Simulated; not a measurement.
# MgAu: vibrations against volume

The task, for MgAu: derive Grüneisen parameters.

Method: DFT LDA, scalar-relativistic, plane waves, PAW.

3 further runs of the same task are left out: 3 set aside as unsound or not needed. Runs told in other sessions of the task aren't counted.

## 1. The system as given

The structure is cubic, space group Pm-3m (No. 221). The conventional cell has a = 3.220 Å, b = 3.220 Å, c = 3.220 Å, α = 90.00°, β = 90.00°, γ = 90.00°. Around Mg (site symmetry m-3m) lie 8 Au at 2.79 Å. Au (site symmetry m-3m) has 8 Mg at 2.79 Å in its first shell of neighbours.

Structure file:

```cif
data_structure
_symmetry_space_group_name_H-M 'Pm-3m'
_symmetry_Int_Tables_number 221
_cell_length_a 3.2199
_cell_length_b 3.2199
_cell_length_c 3.2199
_cell_angle_alpha 90.000
_cell_angle_beta 90.000
_cell_angle_gamma 90.000
_cell_volume 33.38
loop_
_atom_site_label
_atom_site_type_symbol
_atom_site_symmetry_multiplicity
_atom_site_Wyckoff_symbol
_atom_site_fract_x
_atom_site_fract_y
_atom_site_fract_z
_atom_site_occupancy
Mg1 Mg 1 b 0.50000 0.50000 0.50000 1
Au1 Au 1 a 0.00000 0.00000 0.00000 1
```

It is the result of an earlier relaxation at this level (volume 16.69 Å³/atom; gap on the mesh: none (metal)).

## 2. The cell at 0.98 of its volume

The input, input.yaml:

```yaml
crystal:
  lattice:
    - [3.1983332489, 0.0, 0.0]
    - [0.0, 3.1983332489, 0.0]
    - [0.0, 0.0, 3.1983332489]
  atoms:
    - { symbol: Mg, position: [0.5, 0.5, 0.5] }
    - { symbol: Au, position: [0.0, 0.0, 0.0] }
basis:
  ecutwfc: 420
kpoints:
  mp_grid: { grid: [14, 14, 14] }
hamiltonian:
  xc: lda
scf:
  occupations: { method: fermi_dirac, width: 0.15 }
output:
  forces: true
  stress: true
  eigenvalues: true
```

The run is started by

```bash
$ dft run input.yaml --threads 1 --pin off --max-ram 3072MiB --backend cpu --events-out ev --progress --plain --runs-dir out
```

Log, cut to the lines that bear on the results:

```text
Warning: RAYON_NUM_THREADS=1 ignored (pool sized by the plan → 1); use --threads N
[...]
Pseudopotentials: kind: paw
Pseudopotential: Mg, paw, valence charge 10, recommended cutoff 420 eV (normal), Mg.paw
Pseudopotential: Au, paw, valence charge 19, recommended cutoff 420 eV (normal), Au.paw
Functional definition: SPW92
[...]
Crystal: 2 atoms, lattice volume = 32.717 Å³
Basis set: ecut = 420 eV, 619 PW (Γ)
Bands: 19, of which v1, the nominal top of the filled ones, is band 15 counted from 1 (14 counted from 0)
Symmetry: 48 space group operations
Space group: Pm-3m (ITA 221), of the structure as read, at distance tolerance 3.2e-5 Å
k-points: 120 of 2744
[...]
SCF iter   1: F=—  HF=-14767.840512 eV  |F-HF|=—  |Δ(HF+E_count)|=         —  Δρ=7.28e-3  dr2=6.05e-3  ethr=1.77e-3  ⟨swp⟩=4.8  Hψ=9427  notcnv=0
[...]
SCF iter   6: F=-14767.835351 eV  HF=-14767.835351 eV  |F-HF|=2.93e-9  |Δ(HF+E_count)|=   1.48e-8  Δρ=3.64e-6  dr2=2.30e-9  ethr=3.45e-10  ⟨swp⟩=5.0  Hψ=8801  notcnv=0
[...]
SCF converged after 6 iterations
Free energy (F): -14767.835351 eV
[...]
E sigma→0 (E₀):  -14767.816328 eV
Entropy (-TS):   -0.038045 eV (-19.023 meV/atom)
Fermi energy:    15.089696 eV
[...]
--- Forces (eV/Å), atoms counted from 1 ---
  atom   1  Mg     0.00000000     0.00000000    -0.00000000
  atom   2  Au    -0.00000000     0.00000000    -0.00000000
[...]
--- Stress (GPa, compression-positive) ---
        2.173620       0.000000       0.000000
       -0.000000       2.173620       0.000000
        0.000000       0.000000       2.173620
  P = ⅓ Tr σ = 2.1736 GPa (21.736 kbar)
--- Band table (eV; the first three rows and the last of 120) ---
  k-point 0: bands = ["-91.3171", "-59.8408", "-42.6075", "-42.6075", "-42.6075", "-27.2631", "-27.2631", "-27.2631", "5.5212", "8.9736", "8.9736", "10.9475", "10.9475", "10.9475", "20.6294", "20.6294", "20.6294", "24.3236", "24.3236"]
[...]
```

Wall time 3.4 s (1 thread of Arm Neoverse V1, shared host); peak memory 0.33 GiB.

## 3. Phonons at Γ at 0.98 V

input.yaml, as its differences from that of step 2:

```diff
@@ -17,4 +17,5 @@
 output:
-  forces: true
-  stress: true
   eigenvalues: true
+phonons:
+  method: dfpt
+  eigenvectors: true
```

The run is started by

```bash
$ dft run input.yaml --threads 1 --pin off --max-ram 3072MiB --backend cpu --events-out ev --progress --plain --runs-dir out
```

Log, cut to the lines that bear on the results:

```text
Warning: RAYON_NUM_THREADS=1 ignored (pool sized by the plan → 1); use --threads N
[...]
[... 4 set-up lines as earlier in the session ...]
[...]
Crystal: 2 atoms, lattice volume = 32.717 Å³
Basis set: ecut = 420 eV, 619 PW (Γ), exchange–correlation on 48×48×48 points (8 copies of the dense FFT grid, shifted against one another)
Bands: 19, of which v1, the nominal top of the filled ones, is band 15 counted from 1 (14 counted from 0)
[... 1 set-up line as earlier in the session ...]
k-points: 288 of 2744 (irreducible under 8 space group operations, time reversal used)
[...]
SCF iter   1: F=—  HF=-14767.840525 eV  |F-HF|=—  |Δ(HF+E_count)|=         —  Δρ=7.28e-3  dr2=6.05e-3  ethr=1.77e-3  ⟨swp⟩=4.9  Hψ=22508  notcnv=0
[...]
Free energy (F): -14767.835351 eV
[...]
E sigma→0 (E₀):  -14767.816329 eV
Entropy (-TS):   -0.038045 eV (-19.023 meV/atom)
Fermi energy:    15.089698 eV
[...]
--- Band table (eV; the first three rows and the last of 288) ---
  k-point 0: bands = ["-91.3171", "-59.8409", "-42.6075", "-42.6075", "-42.6075", "-27.2631", "-27.2631", "-27.2631", "5.5212", "8.9736", "8.9736", "10.9475", "10.9475", "10.9475", "20.6294", "20.6294", "20.6294", "24.3236", "24.3236"]
[...]
--- Phonons (Γ-DFPT): 2 representative perturbations + reference, on 288 of 2744 k-points (Σ response iterations 7) ---
  k mesh reduced under 8 symmetry operations, with k and −k counted as one. Each operation leaves every solved perturbation unchanged. A smaller set is not used because it would not reduce the number of displacements times k-points to solve
  ASR residual: 1.670e-4 → 0.000e0 eV/Å²; symmetrization residual: 1.666e-6 eV/Å²
  ASR residual per site (eV/Å²): 6.89e-6 1.67e-4
  Γ frequencies (cm⁻¹): 0.00 0.00 0.00 221.27 221.27 221.27
  non-analytic LO–TO correction: not included (Born effective charges unavailable; polar crystals: no LO–TO splitting at Γ)
```

It took 43 s on 1 thread of Arm Neoverse V1, shared host; peak memory 0.69 GiB.

The optical modes at Γ, the three translations left out (i: imaginary):

| cm⁻¹ | meV | modes |
| --- | --- | --- |
| 221 | 27.4 | 3 |

## 4. The cell at 1.02 of its volume

The input, input.yaml:

```yaml
crystal:
  lattice:
    - [3.2412690199, 0.0, 0.0]
    - [0.0, 3.2412690199, 0.0]
    - [0.0, 0.0, 3.2412690199]
  atoms:
    - { symbol: Mg, position: [0.5, 0.5, 0.5] }
    - { symbol: Au, position: [0.0, 0.0, 0.0] }
basis:
  ecutwfc: 420
kpoints:
  mp_grid: { grid: [14, 14, 14] }
hamiltonian:
  xc: lda
scf:
  occupations: { method: fermi_dirac, width: 0.15 }
output:
  forces: true
  stress: true
  eigenvalues: true
```

The run is started by

```bash
$ dft run input.yaml --threads 1 --pin off --max-ram 3072MiB --backend cpu --events-out ev --progress --plain --runs-dir out
```

Log, cut to the lines that bear on the results:

```text
Warning: RAYON_NUM_THREADS=1 ignored (pool sized by the plan → 1); use --threads N
[...]
[... 4 set-up lines as earlier in the session ...]
[...]
Crystal: 2 atoms, lattice volume = 34.052 Å³
Basis set: ecut = 420 eV, 691 PW (Γ)
Bands: 19, of which v1, the nominal top of the filled ones, is band 15 counted from 1 (14 counted from 0)
[... 2 set-up lines as earlier in the session ...]
k-points: 120 of 2744
[...]
SCF iter   1: F=—  HF=-14767.840647 eV  |F-HF|=—  |Δ(HF+E_count)|=         —  Δρ=7.05e-3  dr2=5.88e-3  ethr=1.77e-3  ⟨swp⟩=4.9  Hψ=9432  notcnv=0
[...]
SCF iter   6: F=-14767.835683 eV  HF=-14767.835683 eV  |F-HF|=3.20e-9  |Δ(HF+E_count)|=   7.32e-8  Δρ=4.29e-6  dr2=3.07e-9  ethr=3.45e-10  ⟨swp⟩=5.2  Hψ=9151  notcnv=0
[...]
SCF converged after 6 iterations
Free energy (F): -14767.835683 eV
[...]
E sigma→0 (E₀):  -14767.816179 eV
Entropy (-TS):   -0.039008 eV (-19.504 meV/atom)
Fermi energy:    14.321517 eV
[...]
--- Forces (eV/Å), atoms counted from 1 ---
  atom   1  Mg     0.00000000     0.00000000    -0.00000000
  atom   2  Au    -0.00000000     0.00000000    -0.00000000
[...]
--- Stress (GPa, compression-positive) ---
       -1.933539       0.000000       0.000000
       -0.000000      -1.933539       0.000000
       -0.000000       0.000000      -1.933539
  P = ⅓ Tr σ = -1.9335 GPa (-19.335 kbar)
--- Band table (eV; the first three rows and the last of 120) ---
  k-point 0: bands = ["-91.9528", "-60.6584", "-43.2419", "-43.2419", "-43.2419", "-28.0808", "-28.0808", "-28.0808", "5.0607", "8.4518", "8.4518", "10.2837", "10.2837", "10.2837", "19.7518", "19.7518", "19.7518", "23.3903", "23.3903"]
[...]
```

Wall time 3.5 s (1 thread of Arm Neoverse V1, shared host); peak memory 0.33 GiB.

## 5. Phonons at Γ at 1.02 V

input.yaml, as its differences from that of step 4:

```diff
@@ -17,4 +17,5 @@
 output:
-  forces: true
-  stress: true
   eigenvalues: true
+phonons:
+  method: dfpt
+  eigenvectors: true
```

The run is started by

```bash
$ dft run input.yaml --threads 1 --pin off --max-ram 3072MiB --backend cpu --events-out ev --progress --plain --runs-dir out
```

Log, cut to the lines that bear on the results:

```text
Warning: RAYON_NUM_THREADS=1 ignored (pool sized by the plan → 1); use --threads N
[...]
[... 4 set-up lines as earlier in the session ...]
[...]
Crystal: 2 atoms, lattice volume = 34.052 Å³
Basis set: ecut = 420 eV, 691 PW (Γ), exchange–correlation on 48×48×48 points (8 copies of the dense FFT grid, shifted against one another)
Bands: 19, of which v1, the nominal top of the filled ones, is band 15 counted from 1 (14 counted from 0)
[... 1 set-up line as earlier in the session ...]
k-points: 288 of 2744 (irreducible under 8 space group operations, time reversal used)
[...]
SCF iter   1: F=—  HF=-14767.840654 eV  |F-HF|=—  |Δ(HF+E_count)|=         —  Δρ=7.05e-3  dr2=5.87e-3  ethr=1.77e-3  ⟨swp⟩=4.9  Hψ=22609  notcnv=0
[...]
Free energy (F): -14767.835684 eV
[...]
E sigma→0 (E₀):  -14767.816180 eV
Entropy (-TS):   -0.039008 eV (-19.504 meV/atom)
Fermi energy:    14.321518 eV
[...]
--- Band table (eV; the first three rows and the last of 288) ---
  k-point 0: bands = ["-91.9528", "-60.6585", "-43.2419", "-43.2419", "-43.2419", "-28.0809", "-28.0809", "-28.0809", "5.0607", "8.4518", "8.4518", "10.2837", "10.2837", "10.2837", "19.7518", "19.7518", "19.7518", "23.3903", "23.3903"]
[...]
--- Phonons (Γ-DFPT): 2 representative perturbations + reference, on 288 of 2744 k-points (Σ response iterations 7) ---
  k mesh reduced under 8 symmetry operations, with k and −k counted as one. Each operation leaves every solved perturbation unchanged. A smaller set is not used because it would not reduce the number of displacements times k-points to solve
  ASR residual: 1.466e-4 → 0.000e0 eV/Å²; symmetrization residual: 2.679e-6 eV/Å²
  ASR residual per site (eV/Å²): 1.56e-5 1.47e-4
  Γ frequencies (cm⁻¹): 0.00 0.00 0.00 201.16 201.16 201.16
  non-analytic LO–TO correction: not included (Born effective charges unavailable; polar crystals: no LO–TO splitting at Γ)
```

Wall time 44 s (1 thread of Arm Neoverse V1, shared host); peak memory 0.7 GiB.

The optical modes at Γ, the three translations left out (i: imaginary):

| cm⁻¹ | THz | modes |
| --- | --- | --- |
| 201 | 6.03 | 3 |

## 6. Mode Grüneisen parameters

γ = −d ln ν / d ln V from the cells at 0.98 and 1.02 of the volume, modes matched by rank (crossings can mismatch them); frequencies in cm⁻¹:

| 0.98 V | V | 1.02 V | γ |
| --- | --- | --- | --- |
| 221 | 211 | 201 | 2.38 |

The strained cells stand under 2.17 and -1.93 GPa, so B = −dP/d ln V ≈ 103 GPa.

## 7. Results

| quantity | value |
| --- | --- |
| optical modes at Γ at 0.98 V | 221 cm⁻¹ |
| optical modes at Γ at 1.02 V | 201 cm⁻¹ |
| bulk modulus from the two pressures | 103 GPa |
| mode Grüneisen parameters | 2.38 to 2.38, mean 2.38 |

In words: All real modes stiffen on compression; these are zone-centre modes alone. Spin-orbit coupling is left out for Au. For a metal these values are sensitive to the k mesh.
